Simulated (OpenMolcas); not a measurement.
# Ir³⁺ among point charges: CASSCF and CASPT2 levels and susceptibility, part 2 of 2

Aim: the splitting of the states of Ir³⁺ in the field of 4 point charges, its lowest levels with spin-orbit coupling and its magnetic susceptibility.

OpenMolcas 26.06; ANO-RCC-VDZP, DKH2, active space 6 electrons in 5 orbitals (5d), orbitals: per spin and parity. Surroundings: 4 point charges of -2 e arranged as a tetrahedron (Td), 2.25 Å from the ion. Earlier steps stand in the parts before.

### Step 7. CASPT2: IPEA 0.25, imaginary shift 0.1 (closed shells correlated: 4f 5s 5p)

File a.inp:

```
>>> COPY JOB001 $Project.JobIph
&CASPT2
Multistate=5 1 2 3 4 5
NoMult
Frozen=23
IPEA=0.25
Imaginary=0.1
MaxIter=60
WThr=0.0 0.3 0.05
PrWF=0.5
NoMix
>>> COPY JOB002 $Project.JobIph
&CASPT2
Multistate=45 1 2 3 4 5 6 7 8 9 10 11 12 13 14 15 16 17 18 19 20 21 22
23 24 25 26 27 28 29 30 31 32 33 34 35 36 37 38 39 40 41 42 43 44 45
NoMult
Frozen=23
IPEA=0.25
Imaginary=0.1
MaxIter=60
WThr=0.0 0.3 0.05
PrWF=0.5
NoMix
>>> COPY JOB003 $Project.JobIph
&CASPT2
Multistate=50 1 2 3 4 5 6 7 8 9 10 11 12 13 14 15 16 17 18 19 20 21 22
23 24 25 26 27 28 29 30 31 32 33 34 35 36 37 38 39 40 41 42 43 44 45 46
47 48 49 50
NoMult
Frozen=23
IPEA=0.25
Imaginary=0.1
MaxIter=60
WThr=0.0 0.3 0.05
PrWF=0.5
NoMix
```

Launch:

```sh
$ OMP_NUM_THREADS=1 MOLCAS_MEM=1689 MOLCAS_PROJECT=a pymolcas a.inp > a.log
```

Log:

```text
Orbital specifications:
      -----------------------

      Symmetry species                           1
                                                 a
      Frozen orbitals                           23
      Inactive orbitals                         11
      Active orbitals                            5
      Secondary orbitals                        20
      Deleted orbitals                           0
      Number of basis functions                 59
Type of calculation                        SS-CASPT2
      Fock operator                              state-specific
      IPEA shift                                 0.25
      Real shift                                 0.00
      Imaginary shift                            0.10
      The input orbitals will be transformed to quasi-canonical
Reference energy:      -17814.4300455864
      E2 (Non-variational):      -0.2785093132
      Shift correction:          -0.0001481636
      E2 (Variational):          -0.2786574768
      Total energy:          -17814.7087030632
      Residual norm:              0.0000002868
      Reference weight:           0.94597
      Contributions to the CASPT2 correlation energy
      Active & Virtual Only:         -0.0716461647
      One Inactive Excited:          -0.1137709212
      Two Inactive Excited:          -0.0930922272
Reference energy:      -17814.4300455864
      E2 (Non-variational):      -0.2785060926
      Shift correction:          -0.0001479227
      E2 (Variational):          -0.2786540153
      Total energy:          -17814.7086996017
      Residual norm:              0.0000002856
      Reference weight:           0.94597
      Contributions to the CASPT2 correlation energy
      Active & Virtual Only:         -0.0716428766
      One Inactive Excited:          -0.1137709867
      Two Inactive Excited:          -0.0930922294
::    CASPT2 Root  1     Total energy: -17814.70870306
::    CASPT2 Root  2     Total energy: -17814.70869960
::    CASPT2 Root  3     Total energy: -17814.69708754
::    CASPT2 Root  4     Total energy: -17814.69708757
::    CASPT2 Root  5     Total energy: -17814.69650974
Orbital specifications:
      -----------------------

      Symmetry species                           1
                                                 a
      Frozen orbitals                           23
      Inactive orbitals                         11
      Active orbitals                            5
      Secondary orbitals                        20
      Deleted orbitals                           0
      Number of basis functions                 59
Type of calculation                        SS-CASPT2
      Fock operator                              state-specific
      IPEA shift                                 0.25
      Real shift                                 0.00
      Imaginary shift                            0.10
      The input orbitals will be transformed to quasi-canonical
Reference energy:      -17814.3539582842
      E2 (Non-variational):      -0.2809996268
      Shift correction:          -0.0001400163
      E2 (Variational):          -0.2811396431
      Total energy:          -17814.6350979273
      Residual norm:              0.0000000657
      Reference weight:           0.94607
      Contributions to the CASPT2 correlation energy
      Active & Virtual Only:         -0.0720249129
      One Inactive Excited:          -0.1163962245
      Two Inactive Excited:          -0.0925784895
Reference energy:      -17814.3539582842
      E2 (Non-variational):      -0.2809750043
      Shift correction:          -0.0001399710
      E2 (Variational):          -0.2811149752
      Total energy:          -17814.6350732594
      Residual norm:              0.0000000665
      Reference weight:           0.94609
      Contributions to the CASPT2 correlation energy
      Active & Virtual Only:         -0.0720171707
      One Inactive Excited:          -0.1163802186
      Two Inactive Excited:          -0.0925776149
::    CASPT2 Root  1     Total energy: -17814.63509793
::    CASPT2 Root  2     Total energy: -17814.63507326
::    CASPT2 Root  3     Total energy: -17814.63506576
::    CASPT2 Root  4     Total energy: -17814.63005816
::    CASPT2 Root  5     Total energy: -17814.63022270
::    CASPT2 Root  6     Total energy: -17814.62620849
::    CASPT2 Root  7     Total energy: -17814.62621042
::    CASPT2 Root  8     Total energy: -17814.62628503
::    CASPT2 Root  9     Total energy: -17814.62822836
::    CASPT2 Root 10     Total energy: -17814.62828427
::    CASPT2 Root 11     Total energy: -17814.62813145
::    CASPT2 Root 12     Total energy: -17814.62294865
::    CASPT2 Root 13     Total energy: -17814.61898091
::    CASPT2 Root 14     Total energy: -17814.61894169
::    CASPT2 Root 15     Total energy: -17814.61881648
::    CASPT2 Root 16     Total energy: -17814.61660690
::    CASPT2 Root 17     Total energy: -17814.61651473
::    CASPT2 Root 18     Total energy: -17814.61648637
::    CASPT2 Root 19     Total energy: -17814.61595965
::    CASPT2 Root 20     Total energy: -17814.61084886
::    CASPT2 Root 21     Total energy: -17814.61052405
::    CASPT2 Root 22     Total energy: -17814.61044739
::    CASPT2 Root 23     Total energy: -17814.61054073
::    CASPT2 Root 24     Total energy: -17814.61039453
::    CASPT2 Root 25     Total energy: -17814.60641082
::    CASPT2 Root 26     Total energy: -17814.60633756
::    CASPT2 Root 27     Total energy: -17814.60634583
::    CASPT2 Root 28     Total energy: -17814.60251839
::    CASPT2 Root 29     Total energy: -17814.60244468
::    CASPT2 Root 30     Total energy: -17814.60238515
Orbital specifications:
      -----------------------

      Symmetry species                           1
                                                 a
      Frozen orbitals                           23
      Inactive orbitals                         11
      Active orbitals                            5
      Secondary orbitals                        20
      Deleted orbitals                           0
      Number of basis functions                 59
Type of calculation                        SS-CASPT2
      Fock operator                              state-specific
      IPEA shift                                 0.25
      Real shift                                 0.00
      Imaginary shift                            0.10
      The input orbitals will be transformed to quasi-canonical
Reference energy:      -17814.3137246107
      E2 (Non-variational):      -0.2829718127
      Shift correction:          -0.0001440069
      E2 (Variational):          -0.2831158196
      Total energy:          -17814.5968404303
      Residual norm:              0.0000000535
      Reference weight:           0.94516
      Contributions to the CASPT2 correlation energy
      Active & Virtual Only:         -0.0718515880
      One Inactive Excited:          -0.1200608632
      Two Inactive Excited:          -0.0910593615
Reference energy:      -17814.3137246107
      E2 (Non-variational):      -0.2832688521
      Shift correction:          -0.0001436176
      E2 (Variational):          -0.2834124697
      Total energy:          -17814.5971370804
      Residual norm:              0.0000000523
      Reference weight:           0.94507
      Contributions to the CASPT2 correlation energy
      Active & Virtual Only:         -0.0719548811
      One Inactive Excited:          -0.1201950819
      Two Inactive Excited:          -0.0911188891
::    CASPT2 Root  1     Total energy: -17814.59684043
::    CASPT2 Root  2     Total energy: -17814.59713708
::    CASPT2 Root  3     Total energy: -17814.59729083
::    CASPT2 Root  4     Total energy: -17814.59739118
::    CASPT2 Root  5     Total energy: -17814.59722755
::    CASPT2 Root  6     Total energy: -17814.59161144
::    CASPT2 Root  7     Total energy: -17814.59289671
::    CASPT2 Root  8     Total energy: -17814.59270909
::    CASPT2 Root  9     Total energy: -17814.59270021
::    CASPT2 Root 10     Total energy: -17814.59085555
::    CASPT2 Root 11     Total energy: -17814.58896023
::    CASPT2 Root 12     Total energy: -17814.58906122
::    CASPT2 Root 13     Total energy: -17814.58912664
::    CASPT2 Root 14     Total energy: -17814.58152428
::    CASPT2 Root 15     Total energy: -17814.58168689
::    CASPT2 Root 16     Total energy: -17814.58184278
::    CASPT2 Root 17     Total energy: -17814.58226731
::    CASPT2 Root 18     Total energy: -17814.58230909
::    CASPT2 Root 19     Total energy: -17814.57129193
::    CASPT2 Root 20     Total energy: -17814.57116375
::    CASPT2 Root 21     Total energy: -17814.57123958
::    CASPT2 Root 22     Total energy: -17814.57446304
::    CASPT2 Root 23     Total energy: -17814.57041058
::    CASPT2 Root 24     Total energy: -17814.57081923
::    CASPT2 Root 25     Total energy: -17814.56079265
::    CASPT2 Root 26     Total energy: -17814.55764962
::    CASPT2 Root 27     Total energy: -17814.55773874
::    CASPT2 Root 28     Total energy: -17814.55767256
::    CASPT2 Root 29     Total energy: -17814.54284751
::    CASPT2 Root 30     Total energy: -17814.54288338
```

This run: 36 s of run time, 1 thread of Arm Neoverse N1, shared host.

SS-CASPT2: lowest energy less the reference's lowest, -0.2787 hartree; reference weights 0.931 to 0.946.

Spin-free states, with their symmetry labels:

```
state  degeneracy  E (cm-1)  free-ion L (%)
   5E           2         0         D (100)
  5T2           3      2591         D (100)
  3T1           3     16158          H (78)
   3E           2     17242          H (98)
  3T1           3     17665          H (53)
  3T2           3     18099          H (79)
  3A2           1     18821         F (100)
  3T1           3     19706          H (54)
  3T2           3     20228          F (71)
  3A1           1     20354         G (100)
   3E           2     21512          G (95)
  3T1           3     21561          G (66)
  3T1           3     22460          F (38)
  3T2           3     23320          G (90)
  1T2           3     24449          I (77)
   1E           2     24518          I (91)
  1T2           3     25444          G (55)
   3E           2     25658          D (97)
  1A2           1     25698         I (100)
  1A1           1     25864          I (58)
  1T1           3     26261          I (65)
  3T2           3     26608          D (98)
   1E           2     27744          G (94)
  1T2           3     27877          I (77)
```

With spin-orbit coupling:

```json
{"E (cm-1)": "0", "Degeneracy": "1", "Label": "A1", "2S+1": "5"}
{"E (cm-1)": "160", "Degeneracy": "3", "Label": "T1", "2S+1": "5"}
{"E (cm-1)": "220", "Degeneracy": "2", "Label": "E", "2S+1": "5"}
{"E (cm-1)": "580", "Degeneracy": "3", "Label": "T2", "2S+1": "5"}
{"E (cm-1)": "5420", "Degeneracy": "1", "Label": "A2", "2S+1": "5"}
{"E (cm-1)": "5920", "Degeneracy": "3", "Label": "T2", "2S+1": "5"}
{"E (cm-1)": "6210", "Degeneracy": "2", "Label": "E", "2S+1": "5"}
{"E (cm-1)": "7500", "Degeneracy": "3", "Label": "T2", "2S+1": "5"}
{"E (cm-1)": "7520", "Degeneracy": "3", "Label": "T1", "2S+1": "5"}
{"E (cm-1)": "10150", "Degeneracy": "3", "Label": "T1", "2S+1": "5"}
{"E (cm-1)": "10420", "Degeneracy": "1", "Label": "A1", "2S+1": "5"}
{"E (cm-1)": "15390", "Degeneracy": "3", "Label": "T2", "2S+1": "3"}
{"E (cm-1)": "16380", "Degeneracy": "2", "Label": "E", "2S+1": "3"}
{"E (cm-1)": "16950", "Degeneracy": "3", "Label": "T1", "2S+1": "3"}
{"E (cm-1)": "17260", "Degeneracy": "1", "Label": "A1", "2S+1": "3"}
{"E (cm-1)": "19940", "Degeneracy": "2", "Label": "E", "2S+1": "3"}
{"E (cm-1)": "19960", "Degeneracy": "3", "Label": "T2", "2S+1": "3"}
{"E (cm-1)": "20210", "Degeneracy": "1", "Label": "A1", "2S+1": "3"}
{"E (cm-1)": "20290", "Degeneracy": "3", "Label": "T1", "2S+1": "3"}
{"E (cm-1)": "20350", "Degeneracy": "3", "Label": "T2", "2S+1": "3"}
{"E (cm-1)": "20350", "Degeneracy": "3", "Label": "T1", "2S+1": "3"}
{"E (cm-1)": "20540", "Degeneracy": "2", "Label": "E", "2S+1": "3"}
{"E (cm-1)": "20810", "Degeneracy": "3", "Label": "T1", "2S+1": "3"}
{"E (cm-1)": "20880", "Degeneracy": "1", "Label": "A2", "2S+1": "3"}
```

Powder χT (cm³ K/mol): 0.09 at 2 K, 0.22 at 5 K, 0.45 at 10 K, 0.90 at 20 K, 2.23 at 50 K, 3.77 at 100 K, 4.38 at 150 K, 4.65 at 200 K, 4.80 at 250 K, 4.89 at 300 K.

### Step 8. The methods side by side

A. CASSCF
B. SS-CASPT2, IPEA 0.25, imaginary shift 0.1 (closed shells correlated: 4f 5s 5p)

```csv
method,ground state,first state of that spin (cm-1),first gap with spin-orbit (cm-1),χT at 300 K
A,5E,5T2 2608,163.7,4.88
B,5E,5T2 2591,163.7,4.89
```

### Step 9. What came out

The summary covers parts 1 to 2.

| quantity | value |
| --- | --- |
| method | SS-CASPT2, IPEA 0.25, imaginary shift 0.1 (closed shells correlated: 4f 5s 5p) |
| spin-free ground state | 5E, 2-fold in its orbital part |
| first state of the same spin within the active space | 5T2 at 2590 cm⁻¹ |
| lowest level | 1-fold A1 |
| next level | 163.7 cm⁻¹ |
| χT at 300 K | 4.89 cm³ K/mol |
| effective moment at 300 K | 6.25 μB |

Cost by method:

```
                                                 method  time of its own steps  time with the reference
                                              A. CASSCF                   42 s                     42 s
B. SS-CASPT2, IPEA 0.25, imaginary shift 0.1, +4f 5s 5p                   36 s                     79 s
```

Times are of one thread on a shared host.

**Reading.** The spin-free ground state (5E) comes to 100 % from free-ion D terms and keeps the highest spin of the shell. χT at 300 K is 4.89, against 3.01 cm³ K/mol for the spin alone, so orbital moment adds to it. An active space of the d shell alone favours high spin; real ions in strong fields can be low spin. CASPT2 does not keep the components of a term degenerate, and the means are used. An orbital doublet at a regular site is open to a Jahn-Teller distortion, which this geometry leaves out. The field of point charges can differ much from that of real complexes. This is an electrostatic model: the charges have no orbitals.
